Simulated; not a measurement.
# Rb2WCl6: a trial structure relaxed, part 2 of 3

Where does Rb2WCl6 go from the start given, structure reported for this formula (Fm-3m, No. 225)?

DFT PBE, scalar-relativistic, plane waves, PAW. Earlier steps stand in the parts before.

## (4) Relaxing cell and atoms

Input file input.yaml:

```yaml
crystal:
  lattice:
    - [0.0, 5.1311444118, 5.1311444118]
    - [5.1311444118, 0.0, 5.1311444118]
    - [5.1311444118, 5.1311444118, 0.0]
  atoms:
    - { symbol: Rb, position: [0.25, 0.25, 0.25] }
    - { symbol: Rb, position: [0.75, 0.75, 0.75] }
    - { symbol: W, position: [0.0, 0.0, 0.0], spin: 1.28 }
    - { symbol: Cl, position: [0.2331890034, 0.7668109966, 0.7668109966] }
    - { symbol: Cl, position: [0.7668109966, 0.2331890034, 0.7668109966] }
    - { symbol: Cl, position: [0.7668109966, 0.2331890034, 0.2331890034] }
    - { symbol: Cl, position: [0.2331890034, 0.7668109966, 0.2331890034] }
    - { symbol: Cl, position: [0.7668109966, 0.7668109966, 0.2331890034] }
    - { symbol: Cl, position: [0.2331890034, 0.2331890034, 0.7668109966] }
basis:
  ecutwfc: 420
kpoints:
  mp_grid: { grid: [6, 6, 6] }
hamiltonian:
  xc: pbe
scf:
  occupations: { method: gaussian, width: 0.1 }
output:
  forces: true
  stress: true
  eigenvalues: true
  populations: true
magnetization:
  spin_polarized: true
relax:
  adjacent_minimum: "off"
  f_tol: 0.01
  max_steps: 80
  cell: { stress_tol: 0.05 }
```

On the command line:

```console
$ dft run input.yaml --threads 1 --pin off --max-ram 2560MiB --backend cpu --events-out ev --progress --plain --runs-dir out
```

Output:

```text
Warning: RAYON_NUM_THREADS=1 ignored (pool sized by the plan → 1); use --threads N
[... 10 set-up lines as earlier in the session ...]
Crystal: 9 atoms, lattice volume = 270.192 Å³
Basis set: ecut = 420 eV, 5209 PW (Γ), exchange–correlation on 100×100×100 points (8 copies of the dense FFT grid, shifted against one another)
Bands: 47, of which v1, the nominal top of the filled ones, is band 37 counted from 1 (36 counted from 0)
[... 1 set-up line as earlier in the session ...]
Space group: Fm-3m (ITA 225), of the structure as read, at distance tolerance 6.5e-5 Å
Magnetic group: BNS 225.116 (UNI 1618), of the structure as read, at distance tolerance 6.5e-5 Å
k-points: 16 of 216
[... 7 set-up lines as earlier in the session ...]
Initial density: superposition of atomic densities (chi_scale 0.1, normalization cell, long waves kept (reshape's long-wave potential 0.01 eV rms))
Starting moments: Σ|m| = 1.28 μB on 1 of 9 sites
[... 2 set-up lines as earlier in the session ...]
SCF iter   1: F=—  HF=-23411.980020 eV  |F-HF|=—  |Δ(HF+E_count)|=         —  Δρ=1.92e-2 (↑1.72e-2 ↓1.92e-2)  dr2=6.64e0  dr2_m=1.11e-1  M=1.950 μB ∫|m|=1.988 μB  β_m=0.30  ethr=3.10e-3  ⟨swp⟩=10.8  Hψ=7567  notcnv=0  defer=1
Mixer restart at iter 1: flushing history
preconditioner: auto → Kerker (q_TF=auto, 2.199 Å⁻¹)  [metal: Δε(μ)=0.037 eV  Ē_g=11.460 eV  σ=0.100 eV  W_gap=0.20  n_scr=58 (ndim 8)  ℏωp=17.8 eV  f_vac=0.013  D(μ)=7.25/eV (n_scr^D=58)]
spin=Collinear: Kerker preconditioning applied to the charge; magnetization (m = ρ↑ − ρ↓) channel mixes plain (no charge-response kernel on spin).
SCF iter   2: F=—  HF=-23411.041984 eV  |F-HF|=—  |Δ(HF+E_count)|=   9.38e-1  Δρ=1.48e-2 (↑1.30e-2 ↓1.48e-2)  dr2=4.40e0  dr2_m=7.24e-2  M=2.000 μB ∫|m|=2.053 μB  β_m=0.65  ethr=3.10e-3  ⟨swp⟩=3.0  Hψ=2008  notcnv=0  defer=99
SCF iter   3: F=—  HF=-23409.208965 eV  |F-HF|=—  |Δ(HF+E_count)|=    1.83e0  Δρ=4.54e-3 (↑4.54e-3 ↓4.30e-3)  dr2=4.65e-1  dr2_m=1.62e-3  M=2.000 μB ∫|m|=2.183 μB  β_m=0.82  ethr=3.10e-3  ⟨swp⟩=4.6  Hψ=3305  notcnv=0  defer=94
SCF iter   4: F=—  HF=-23409.088797 eV  |F-HF|=—  |Δ(HF+E_count)|=   1.20e-1  Δρ=1.53e-3 (↑1.49e-3 ↓1.53e-3)  dr2=8.51e-2  dr2_m=7.30e-4  M=2.000 μB ∫|m|=2.192 μB  β_m=0.91  ethr=6.29e-4  ⟨swp⟩=4.1  Hψ=2914  notcnv=0  defer=111
SCF iter   5: F=—  HF=-23409.066110 eV  |F-HF|=—  |Δ(HF+E_count)|=         —  Δρ=6.58e-4 (↑6.58e-4 ↓6.01e-4)  dr2=1.38e-2  dr2_m=5.72e-5  M=2.000 μB ∫|m|=2.201 μB  β_m=0.91  ethr=1.15e-4  ⟨swp⟩=2.6  Hψ=2362  notcnv=0  defer=110
Mixer restart at iter 5: flushing history
SCF iter   6: F=—  HF=-23409.070291 eV  |F-HF|=—  |Δ(HF+E_count)|=   4.18e-3  Δρ=3.74e-4 (↑3.74e-4 ↓3.67e-4)  dr2=7.13e-3  dr2_m=1.20e-6  M=2.000 μB ∫|m|=2.199 μB  β_m=0.63  ethr=1.86e-5  ⟨swp⟩=1.0  Hψ=1512  notcnv=0  defer=110
SCF iter   7: F=—  HF=-23409.071820 eV  |F-HF|=—  |Δ(HF+E_count)|=   1.53e-3  Δρ=1.82e-4 (↑1.82e-4 ↓1.73e-4)  dr2=1.93e-3  dr2_m=7.51e-7  M=2.000 μB ∫|m|=2.198 μB  β_m=0.98  ethr=9.64e-6  ⟨swp⟩=2.6  Hψ=2124  notcnv=0  defer=110
SCF iter   8: F=—  HF=-23409.072068 eV  |F-HF|=—  |Δ(HF+E_count)|=   2.49e-4  Δρ=5.83e-5 (↑5.83e-5 ↓5.61e-5)  dr2=7.32e-5  dr2_m=9.73e-7  M=2.000 μB ∫|m|=2.198 μB  β_m=0.99  ethr=2.61e-6  ⟨swp⟩=2.2  Hψ=2261  notcnv=0  defer=110
SCF iter   9: F=—  HF=-23409.072108 eV  |F-HF|=—  |Δ(HF+E_count)|=   3.98e-5  Δρ=1.74e-5 (↑1.68e-5 ↓1.74e-5)  dr2=4.38e-6  dr2_m=1.17e-8  M=2.000 μB ∫|m|=2.198 μB  β_m=0.99  ethr=9.89e-8  ⟨swp⟩=2.1  Hψ=2512  notcnv=0  defer=110
SCF iter  10: F=—  HF=-23409.072114 eV  |F-HF|=—  |Δ(HF+E_count)|=   5.85e-6  Δρ=5.66e-6 (↑5.66e-6 ↓5.56e-6)  dr2=6.42e-7  dr2_m=9.27e-10  M=2.000 μB ∫|m|=2.198 μB  β_m=1.00  ethr=5.92e-9  ⟨swp⟩=2.2  Hψ=2327  notcnv=0  defer=110
SCF iter  11: F=—  HF=-23409.072115 eV  |F-HF|=—  |Δ(HF+E_count)|=   3.82e-7  Δρ=9.83e-7 (↑9.83e-7 ↓9.60e-7)  dr2=1.60e-8  dr2_m=5.52e-11  M=2.000 μB ∫|m|=2.198 μB  β_m=1.00  ethr=8.68e-10  ⟨swp⟩=2.0  Hψ=2607  notcnv=0  defer=110
SCF iter  12: F=-23409.072115 eV  HF=-23409.072115 eV  |F-HF|=7.24e-10  |Δ(HF+E_count)|=   1.63e-8  Δρ=2.70e-7 (↑2.56e-7 ↓2.70e-7)  dr2=1.20e-9  dr2_m=1.76e-12  M=2.000 μB ∫|m|=2.198 μB  ethr=2.17e-11  ⟨swp⟩=14.0  Hψ=7075  notcnv=0
SCF 1 converged in 12 iterations: F = -23409.072115 eV  dr2 = 1.20e-9
relax step   1: F+E_penalty+E_count = -23409.07211453 eV  Δ(F+E_penalty+E_count) = +0.000e0 eV  max|allowed force component| = 2.566e-2 eV/Å  Δτ_max = 0.0000 Å  P = +0.104 GPa  Ω = 270.192 Å³  (12 SCF iters, dr2 threshold 1.00e-7 eV, accepted)
Crystal: 9 atoms, lattice volume = 270.595 Å³
Initial density: handed on by an earlier stage of this run
Starting moments: Σ|m| = 1.28 μB on 1 of 9 sites; this step starts from the density that it was given
Initial wavefunctions: those handed on with the density
iter 1 solved again at ethr=2.05e-8 eV; its pass at ethr=3.10e-3 eV (dr2=1.51e-5 eV) is discarded
SCF iter   1: F=—  HF=-23409.072259 eV  |F-HF|=—  |Δ(HF+E_count)|=         —  Δρ=4.86e-5 (↑4.86e-5 ↓4.64e-5)  dr2=1.15e-5  dr2_m=2.02e-6  M=2.000 μB ∫|m|=2.200 μB  β_m=0.65  ethr=2.05e-8  ⟨swp⟩=3.3  Hψ=6745  notcnv=0
preconditioner: auto → Kerker (q_TF=auto, 2.116 Å⁻¹)  [metal: Δε(μ)=0.027 eV  Ē_g=11.500 eV  σ=0.100 eV  W_gap=0.15  n_scr=50 (ndim 8)  ℏωp=17.8 eV  f_vac=0.060  D(μ)=7.89/eV (n_scr^D=58)]
spin=Collinear: Kerker preconditioning applied to the charge; magnetization (m = ρ↑ − ρ↓) channel mixes plain (no charge-response kernel on spin).
SCF iter   2: F=—  HF=-23409.072272 eV  |F-HF|=—  |Δ(HF+E_count)|=   1.33e-5  Δρ=2.55e-5 (↑1.82e-5 ↓2.55e-5)  dr2=6.24e-6  dr2_m=3.39e-7  M=2.000 μB ∫|m|=2.200 μB  β_m=0.65  ethr=1.55e-8  ⟨swp⟩=1.5  Hψ=2022  notcnv=0
SCF iter   3: F=—  HF=-23409.072282 eV  |F-HF|=—  |Δ(HF+E_count)|=   9.73e-6  Δρ=1.55e-5 (↑1.05e-5 ↓1.55e-5)  dr2=4.62e-6  dr2_m=5.45e-8  M=2.000 μB ∫|m|=2.199 μB  β_m=0.82  ethr=8.43e-9  ⟨swp⟩=2.3  Hψ=2259  notcnv=0
SCF iter   4: F=—  HF=-23409.072284 eV  |F-HF|=—  |Δ(HF+E_count)|=   2.03e-6  Δρ=5.03e-6 (↑3.93e-6 ↓5.03e-6)  dr2=3.31e-7  dr2_m=7.37e-9  M=2.000 μB ∫|m|=2.199 μB  β_m=0.84  ethr=6.24e-9  ⟨swp⟩=2.1  Hψ=2090  notcnv=0
SCF iter   5: F=—  HF=-23409.072284 eV  |F-HF|=—  |Δ(HF+E_count)|=   3.75e-8  Δρ=1.63e-6 (↑1.63e-6 ↓1.39e-6)  dr2=3.78e-8  dr2_m=3.63e-10  M=2.000 μB ∫|m|=2.199 μB  β_m=0.92  ethr=4.47e-10  ⟨swp⟩=2.8  Hψ=2860  notcnv=0
SCF iter   6: F=-23409.072284 eV  HF=-23409.072284 eV  |F-HF|=6.27e-9  |Δ(HF+E_count)|=   2.78e-8  Δρ=8.66e-7 (↑8.66e-7 ↓6.55e-7)  dr2=1.51e-8  dr2_m=8.26e-11  M=2.000 μB ∫|m|=2.199 μB  ethr=5.11e-11  ⟨swp⟩=2.9  Hψ=5222  notcnv=0
SCF 2 converged in 6 iterations: F = -23409.072284 eV  dr2 = 1.51e-8
relax step   2: F+E_penalty+E_count = -23409.07228359 eV  Δ(F+E_penalty+E_count) = -1.691e-4 eV  max|allowed force component| = 1.139e-2 eV/Å  Δτ_max = 0.0015 Å  P = -0.008 GPa  Ω = 270.595 Å³  energy of the carried Pulay correction = -1.488e-5 eV  (6 SCF iters, dr2 threshold 4.11e-8 eV, accepted)
Crystal: 9 atoms, lattice volume = 270.995 Å³
iter 1 solved again at ethr=2.85e-8 eV; its pass at ethr=3.10e-3 eV (dr2=2.11e-5 eV) is discarded
SCF iter   1: F=—  HF=-23409.072536 eV  |F-HF|=—  |Δ(HF+E_count)|=         —  Δρ=4.57e-5 (↑4.57e-5 ↓3.95e-5)  dr2=1.94e-5  dr2_m=7.39e-7  M=2.000 μB ∫|m|=2.200 μB  β_m=0.65  ethr=2.85e-8  ⟨swp⟩=2.2  Hψ=6309  notcnv=0
preconditioner: auto → Kerker (q_TF=auto, 2.115 Å⁻¹)  [metal: Δε(μ)=0.027 eV  Ē_g=11.502 eV  σ=0.100 eV  W_gap=0.15  n_scr=50 (ndim 8)  ℏωp=17.8 eV  f_vac=0.061  D(μ)=7.91/eV (n_scr^D=58)]
spin=Collinear: Kerker preconditioning applied to the charge; magnetization (m = ρ↑ − ρ↓) channel mixes plain (no charge-response kernel on spin).
SCF iter   2: F=—  HF=-23409.072333 eV  |F-HF|=—  |Δ(HF+E_count)|=   2.03e-4  Δρ=2.15e-5 (↑2.15e-5 ↓1.99e-5)  dr2=9.02e-6  dr2_m=1.53e-7  M=2.000 μB ∫|m|=2.199 μB  β_m=0.65  ethr=2.62e-8  ⟨swp⟩=1.2  Hψ=1509  notcnv=0
SCF iter   3: F=—  HF=-23409.072331 eV  |F-HF|=—  |Δ(HF+E_count)|=   1.69e-6  Δρ=8.65e-6 (↑7.82e-6 ↓8.65e-6)  dr2=3.09e-6  dr2_m=7.72e-9  M=2.000 μB ∫|m|=2.199 μB  β_m=0.82  ethr=1.22e-8  ⟨swp⟩=2.5  Hψ=2378  notcnv=0
SCF iter   4: F=—  HF=-23409.072330 eV  |F-HF|=—  |Δ(HF+E_count)|=   1.44e-6  Δρ=4.15e-6 (↑4.15e-6 ↓3.37e-6)  dr2=3.54e-7  dr2_m=5.05e-9  M=2.000 μB ∫|m|=2.199 μB  β_m=0.91  ethr=4.17e-9  ⟨swp⟩=2.6  Hψ=2541  notcnv=0
SCF iter   5: F=—  HF=-23409.072330 eV  |F-HF|=—  |Δ(HF+E_count)|=   4.27e-7  Δρ=2.84e-6 (↑2.11e-6 ↓2.84e-6)  dr2=2.26e-7  dr2_m=1.16e-9  M=2.000 μB ∫|m|=2.199 μB  β_m=0.96  ethr=4.78e-10  ⟨swp⟩=2.5  Hψ=2416  notcnv=0
SCF iter   6: F=—  HF=-23409.072330 eV  |F-HF|=—  |Δ(HF+E_count)|=   1.93e-8  Δρ=1.13e-6 (↑1.13e-6 ↓1.07e-6)  dr2=2.48e-8  dr2_m=8.74e-11  M=2.000 μB ∫|m|=2.199 μB  β_m=0.98  ethr=3.05e-10  ⟨swp⟩=2.8  Hψ=2782  notcnv=0
SCF iter   7: F=—  HF=-23409.072330 eV  |F-HF|=—  |Δ(HF+E_count)|=   5.95e-8  Δρ=5.34e-7 (↑4.70e-7 ↓5.34e-7)  dr2=5.91e-9  dr2_m=1.08e-11  M=2.000 μB ∫|m|=2.199 μB  β_m=0.99  ethr=3.35e-11  ⟨swp⟩=2.0  Hψ=2529  notcnv=0
SCF iter   8: F=-23409.072330 eV  HF=-23409.072330 eV  |F-HF|=1.27e-10  |Δ(HF+E_count)|=   6.00e-9  Δρ=1.44e-7 (↑1.43e-7 ↓1.44e-7)  dr2=8.59e-10  dr2_m=7.14e-13  M=2.000 μB ∫|m|=2.199 μB  ethr=7.98e-12  ⟨swp⟩=2.3  Hψ=5168  notcnv=0
SCF 3 converged in 8 iterations: F = -23409.072330 eV  dr2 = 8.59e-10
relax step   3: F+E_penalty+E_count = -23409.07233003 eV  Δ(F+E_penalty+E_count) = -4.644e-5 eV  max|allowed force component| = 9.519e-4 eV/Å  Δτ_max = 0.0018 Å  P = +0.004 GPa  Ω = 270.995 Å³  energy of the carried Pulay correction = -2.966e-5 eV  (8 SCF iters, dr2 threshold 8.11e-9 eV, accepted)
Initial wavefunctions: pseudopotential atomic-orbital guess (no wavefunctions were taken with the density)
iter 1 solved again at ethr=2.65e-7 eV; its pass at ethr=3.10e-3 eV (dr2=1.96e-4 eV) is discarded
SCF iter   1: F=—  HF=-23409.072548 eV  |F-HF|=—  |Δ(HF+E_count)|=         —  Δρ=1.19e-6 (↑1.14e-6 ↓1.19e-6)  dr2=5.00e-9  dr2_m=2.03e-10  M=2.000 μB ∫|m|=2.199 μB  β_m=0.65  ethr=2.65e-7  ⟨swp⟩=3.2  Hψ=10932  notcnv=0
eigensolver tolerance schedule: the retry pair's looser diagonalisation over-reported the residual by 39143.45 of it (diagonalisation noise at an unbounded share of the residual, at the tolerance the schedule requests for it); recorded, not acted on — ethr = c·dr2/N_el stays at c = 1.0e-1
spin=Collinear: Kerker preconditioning applied to the charge; magnetization (m = ρ↑ − ρ↓) channel mixes plain (no charge-response kernel on spin).
SCF iter   2: F=—  HF=-23409.072359 eV  |F-HF|=—  |Δ(HF+E_count)|=   1.90e-4  Δρ=5.55e-7 (↑5.55e-7 ↓5.37e-7)  dr2=1.14e-9  dr2_m=3.48e-11  M=2.000 μB ∫|m|=2.199 μB  β_m=0.47  ethr=6.76e-12  ⟨swp⟩=4.0  Hψ=4418  notcnv=0
SCF iter   3: F=—  HF=-23409.072359 eV  |F-HF|=—  |Δ(HF+E_count)|=  2.26e-10  Δρ=3.45e-7 (↑3.45e-7 ↓3.40e-7)  dr2=4.83e-10  dr2_m=1.19e-11  M=2.000 μB ∫|m|=2.199 μB  β_m=0.73  ethr=1.53e-12  ⟨swp⟩=1.2  Hψ=1516  notcnv=0
SCF iter   4: F=—  HF=-23409.072359 eV  |F-HF|=—  |Δ(HF+E_count)|=  3.24e-10  Δρ=4.80e-8 (↑4.62e-8 ↓4.80e-8)  dr2=3.91e-11  dr2_m=7.20e-13  M=2.000 μB ∫|m|=2.199 μB  β_m=0.87  ethr=1.00e-12  ⟨swp⟩=2.3  Hψ=2351  notcnv=0
SCF iter   5: F=-23409.072359 eV  HF=-23409.072359 eV  |F-HF|=7.28e-12  |Δ(HF+E_count)|=  3.27e-11  Δρ=2.11e-8 (↑1.92e-8 ↓2.11e-8)  dr2=1.28e-11  dr2_m=1.46e-14  M=2.000 μB ∫|m|=2.199 μB  ethr=1.00e-12  ⟨swp⟩=6.9  Hψ=5824  notcnv=0
SCF 4 converged in 5 iterations: F = -23409.072359 eV  dr2 = 1.28e-11
relax step   4: F+E_penalty+E_count = -23409.07235877 eV  Δ(F+E_penalty+E_count) = -2.874e-5 eV  max|allowed force component| = 9.577e-4 eV/Å  Δτ_max = 0.0000 Å  P = +0.004 GPa  Ω = 270.995 Å³  stress off target by 3.55e-3 GPa  SCF on the basis re-selected at this cell (its energy is not comparable with the rows above)  (5 SCF iters)
basis re-selected at this cell: Δ(F+E_penalty+E_count) = -2.874e-5 eV, ΔP = +0.000 GPa vs the last step (what re-selecting the basis moved, of the pressure what is left beyond the Pulay correction that the steps carried, after the strain that the cell walked since its last selection, with what the two solves' SCF thresholds leave and, on support functions, any second-order correction that the steps lacked; it is no measure of the basis error at this ecutwfc). This SCF's stress stands 3.55e-3 GPa from its target on what of the cell is left free (relax.cell.stress_tol is 5.00e-2 GPa) and its largest allowed force component is 9.58e-4 eV/Å (relax.f_tol is 1.00e-2 eV/Å): within both
SCF converged after 5 iterations
Magnetization: 2.0000 μB (38.0000 up, 36.0000 down)
Absolute magnetization: 2.1962 μB (∫|ρ↑−ρ↓|, with the PAW one-centre terms)
Spin contamination: 0.0169 ħ² per cell (⟨S²⟩ above its minimum at these occupations)
Per-site moments (μB) at R_I (Å): [(0.004445338992607834, 1.4998392548197104), (0.004445338992607848, 1.4998392548197106), (1.1639402694257404, 0.9879859881168293), (0.021040941917866807, 0.9879859881168293), (0.021040941917866707, 0.9879859881168293), (0.021040941917866707, 0.9879859881168293), (0.021040941917866735, 0.9879859881168293), (0.021040941917866714, 0.9879859881168293), (0.02104094191786672, 0.9879859881168295)]
Free energy (F): -23409.072359 eV
Harris-Foulkes:  -23409.072359 eV  (|F-HF|=7.28e-12)
Internal energy: -23409.032828 eV  (E = F + TS)
E sigma→0 (E₀):  -23409.052593 eV
Entropy (-TS):   -0.039531 eV (-4.392 meV/atom)
Fermi energy:    4.274178 eV
--- Per-component energies (eV) ---
  E_band       = -627.014733
  E_kinetic    = 1799.245976
  E_local      = -4697.482643  (includes V_loc(G=0)·N_el)
  E_nonlocal   = 517.914521
  E_hartree    = 1588.088268
  E_xc         = -1169.539522
  E_vxc        = -1242.773795  (∫ρ·V_xc dr)
  E_paw        = -17754.117700  (= ΣΔE_a)
  E_vpaw       = -180.095887  (= ΣTr[D̂ρ^β])
  E_aug_tail   = 0.000471  (compensation charges beyond the density's cutoff)
  E_ewald      = -3693.142198
  E_smearing   = -0.039531  (= −TS)
  E_closure    = -0.000000  (closes the sum)
  Σ components = -23409.072359   (vs F -23409.072359, Δ=0.00e0)
--- Forces (eV/Å), atoms counted from 1 ---
  atom   1  Rb    -0.00000000     0.00000000     0.00000000
  atom   2  Rb     0.00000000    -0.00000000    -0.00000000
  atom   3  W     -0.00000000     0.00000000     0.00000000
  atom   4  Cl     0.00095772     0.00000000    -0.00000000
  atom   5  Cl    -0.00000000     0.00095772    -0.00000000
  atom   6  Cl    -0.00095772    -0.00000000     0.00000000
  atom   7  Cl     0.00000000    -0.00095772     0.00000000
  atom   8  Cl     0.00000000    -0.00000000     0.00095772
  atom   9  Cl     0.00000000    -0.00000000    -0.00095772
  max |Σ_I F_I| component: 5.13e-18 eV/Å
--- Stress (GPa, compression-positive) ---
        0.003549      -0.000000      -0.000000
       -0.000000       0.003549      -0.000000
       -0.000000       0.000000       0.003549
  P = ⅓ Tr σ = 0.0035 GPa (0.035 kbar)
--- Band table (eV; the first three rows and the last of 32) ---
  k-point 0 ↑: bands = ["-71.1283", "-35.4618", "-35.4618", "-35.4618", "-22.3387", "-22.3349", "-11.7041", "-11.0114", "-11.0114", "-10.9725", "-10.9725", "-10.9725", "-6.4765", "-6.4765", "-6.4765", "-6.4265", "-6.4265", "-6.4265", "-1.9524", "-0.7617", "-0.7617", "-0.6453", "-0.6453", "-0.6453", "-0.1999", "-0.1999", "-0.1999", "1.2152", "1.2152", "1.2152", "1.6080", "1.6080", "1.6080", "1.9314", "1.9314", "1.9314", "4.0436", "4.0436", "4.0436", "7.5059", "7.7077", "7.7077", "8.9978", "8.9978", "9.0568", "9.0630", "9.6680"]
  k-point 1 ↑: bands = ["-71.1283", "-35.4618", "-35.4618", "-35.4618", "-22.3384", "-22.3351", "-11.6897", "-11.0259", "-11.0259", "-10.9975", "-10.9591", "-10.9591", "-6.4694", "-6.4694", "-6.4589", "-6.4260", "-6.4260", "-6.4180", "-1.8807", "-0.8214", "-0.8214", "-0.6574", "-0.6196", "-0.6196", "-0.2476", "-0.1004", "-0.1004", "1.1399", "1.1399", "1.2462", "1.4124", "1.5862", "1.5862", "1.8626", "1.8626", "1.8917", "4.0700", "4.0976", "4.0976", "7.6252", "7.6252", "7.7766", "9.1798", "9.1798", "9.2147", "9.2712", "9.8000"]
  k-point 2 ↑: bands = ["-71.1283", "-35.4618", "-35.4618", "-35.4618", "-22.3377", "-22.3358", "-11.6573", "-11.0506", "-11.0445", "-11.0445", "-10.9428", "-10.9428", "-6.4531", "-6.4531", "-6.4274", "-6.4274", "-6.4228", "-6.4020", "-1.7248", "-0.9103", "-0.9103", "-0.6606", "-0.5578", "-0.5578", "-0.3485", "0.0714", "0.0714", "0.9838", "0.9838", "1.0217", "1.3229", "1.5584", "1.5584", "1.7132", "1.7132", "1.7977", "4.1079", "4.1934", "4.1934", "7.4916", "7.4916", "8.4391", "9.3821", "9.6657", "9.6657", "9.8117", "10.2676"]
  k-point 15 ↓: bands = ["-70.3968", "-34.4751", "-34.4751", "-34.4751", "-22.3346", "-22.3340", "-11.5659", "-11.0935", "-10.9956", "-10.9601", "-10.9578", "-10.9310", "-6.4228", "-6.4189", "-6.4158", "-6.4093", "-6.4035", "-6.4027", "-1.3040", "-0.9558", "-0.6415", "-0.4851", "-0.2611", "-0.1110", "0.0526", "0.0768", "0.1526", "0.9739", "1.0142", "1.0881", "1.1040", "1.3465", "1.3978", "1.4472", "1.6168", "1.8620", "5.2774", "5.4934", "5.6054", "7.3737", "8.0383", "9.6485", "10.1475", "10.1955", "10.4995", "10.5606", "10.7664"]
--- Relaxed structure (3 steps of the walk, 3 accepted, 1 SCFs on fresh bases) ---
  F+E_penalty+E_count = -23409.07235877 eV   max|allowed force component| = 9.577e-4 eV/Å   (the final SCF, on the basis selected at the relaxed cell)
  cell:  # Å, volume = 270.9948 Å³
    - [1.4489964218546833e-34, 5.136220421890438, 5.136220421890438]
    - [5.136220421890438, -1.640072873088268e-34, 5.136220421890438]
    - [5.136220421890438, 5.136220421890438, -8.916901057567284e-35]
  atoms:
    - { symbol: Rb, position: [0.25, 0.25, 0.25] }
    - { symbol: Rb, position: [0.75, 0.75, 0.75] }
    - { symbol: W, position: [-5.399845848947296e-20, 7.043277194279078e-21, 2.1129831582837257e-20] }
    - { symbol: Cl, position: [0.23315953660613553, 0.7668404633938645, 0.7668404633938644] }
    - { symbol: Cl, position: [0.7668404633938645, 0.23315953660613553, 0.7668404633938644] }
    - { symbol: Cl, position: [0.7668404633938645, 0.23315953660613553, 0.23315953660613553] }
    - { symbol: Cl, position: [0.23315953660613553, 0.7668404633938645, 0.23315953660613553] }
    - { symbol: Cl, position: [0.7668404633938645, 0.7668404633938645, 0.23315953660613553] }
    - { symbol: Cl, position: [0.23315953660613556, 0.23315953660613556, 0.7668404633938645] }
--- Löwdin populations: 9 sites ---
  site symbol       q [e]    m [muB]
     0     Rb      8.2439     0.0172
     1     Rb      8.2439     0.0172
     2      W     12.9603     1.7307
     3     Cl      7.3753     0.0303
     4     Cl      7.3753     0.0303
     5     Cl      7.3753     0.0303
     6     Cl      7.3753     0.0303
     7     Cl      7.3753     0.0303
     8     Cl      7.3753     0.0303
  spilling = 0.004052 (of n_electrons = 74.000000)
```

It took 2.1 min on 1 thread of Arm Neoverse V2, shared host; peak memory 0.72 GiB.

The steps of the relaxation:

```csv
step,E - E(step 1) (eV/cell),largest force component (eV/Å),pressure (GPa),volume (Å³)
1,0.0000,0.0257,0.10,270.19
2,-0.0002,0.0114,-0.01,270.59
3,-0.0002,0.0010,0.00,270.99
4,-0.0002,0.0010,0.00,270.99
```

Step 1 is the start. Step 4 repeats the geometry before it on a plane-wave basis chosen anew for that cell, so its energy need not be comparable with the rows above.

Lengths and angles in the start's conventional setting:

|  | before | after | change |
| --- | --- | --- | --- |
| a (Å) | 10.262 | 10.272 | +0.1 % |
| b (Å) | 10.262 | 10.272 | +0.1 % |
| c (Å) | 10.262 | 10.272 | +0.1 % |
| volume (Å³/atom) | 30.02 | 30.11 | +0.3 % |
| shortest distance (Å) | 2.393 | 2.395 | +0.1 % |
| space group (0.01 Å) | Fm-3m | Fm-3m | same |

Forces and stress were held to the start's 48 operations: a distortion of lower symmetry was not tested.

By site:

```tsv
atom	moment in the atom's sphere (μB)	Löwdin electrons
Rb1	0.00	8.24
Rb2	0.00	8.24
W3	1.16	12.96
Cl4	0.02	7.38
Cl5	0.02	7.38
Cl6	0.02	7.38
Cl7	0.02	7.38
Cl8	0.02	7.38
Cl9	0.02	7.38
```

The Löwdin counts miss 0.30 of the 74 electrons, which the atomic orbitals do not span, so they are no charges.

[end of part 2 of 3]
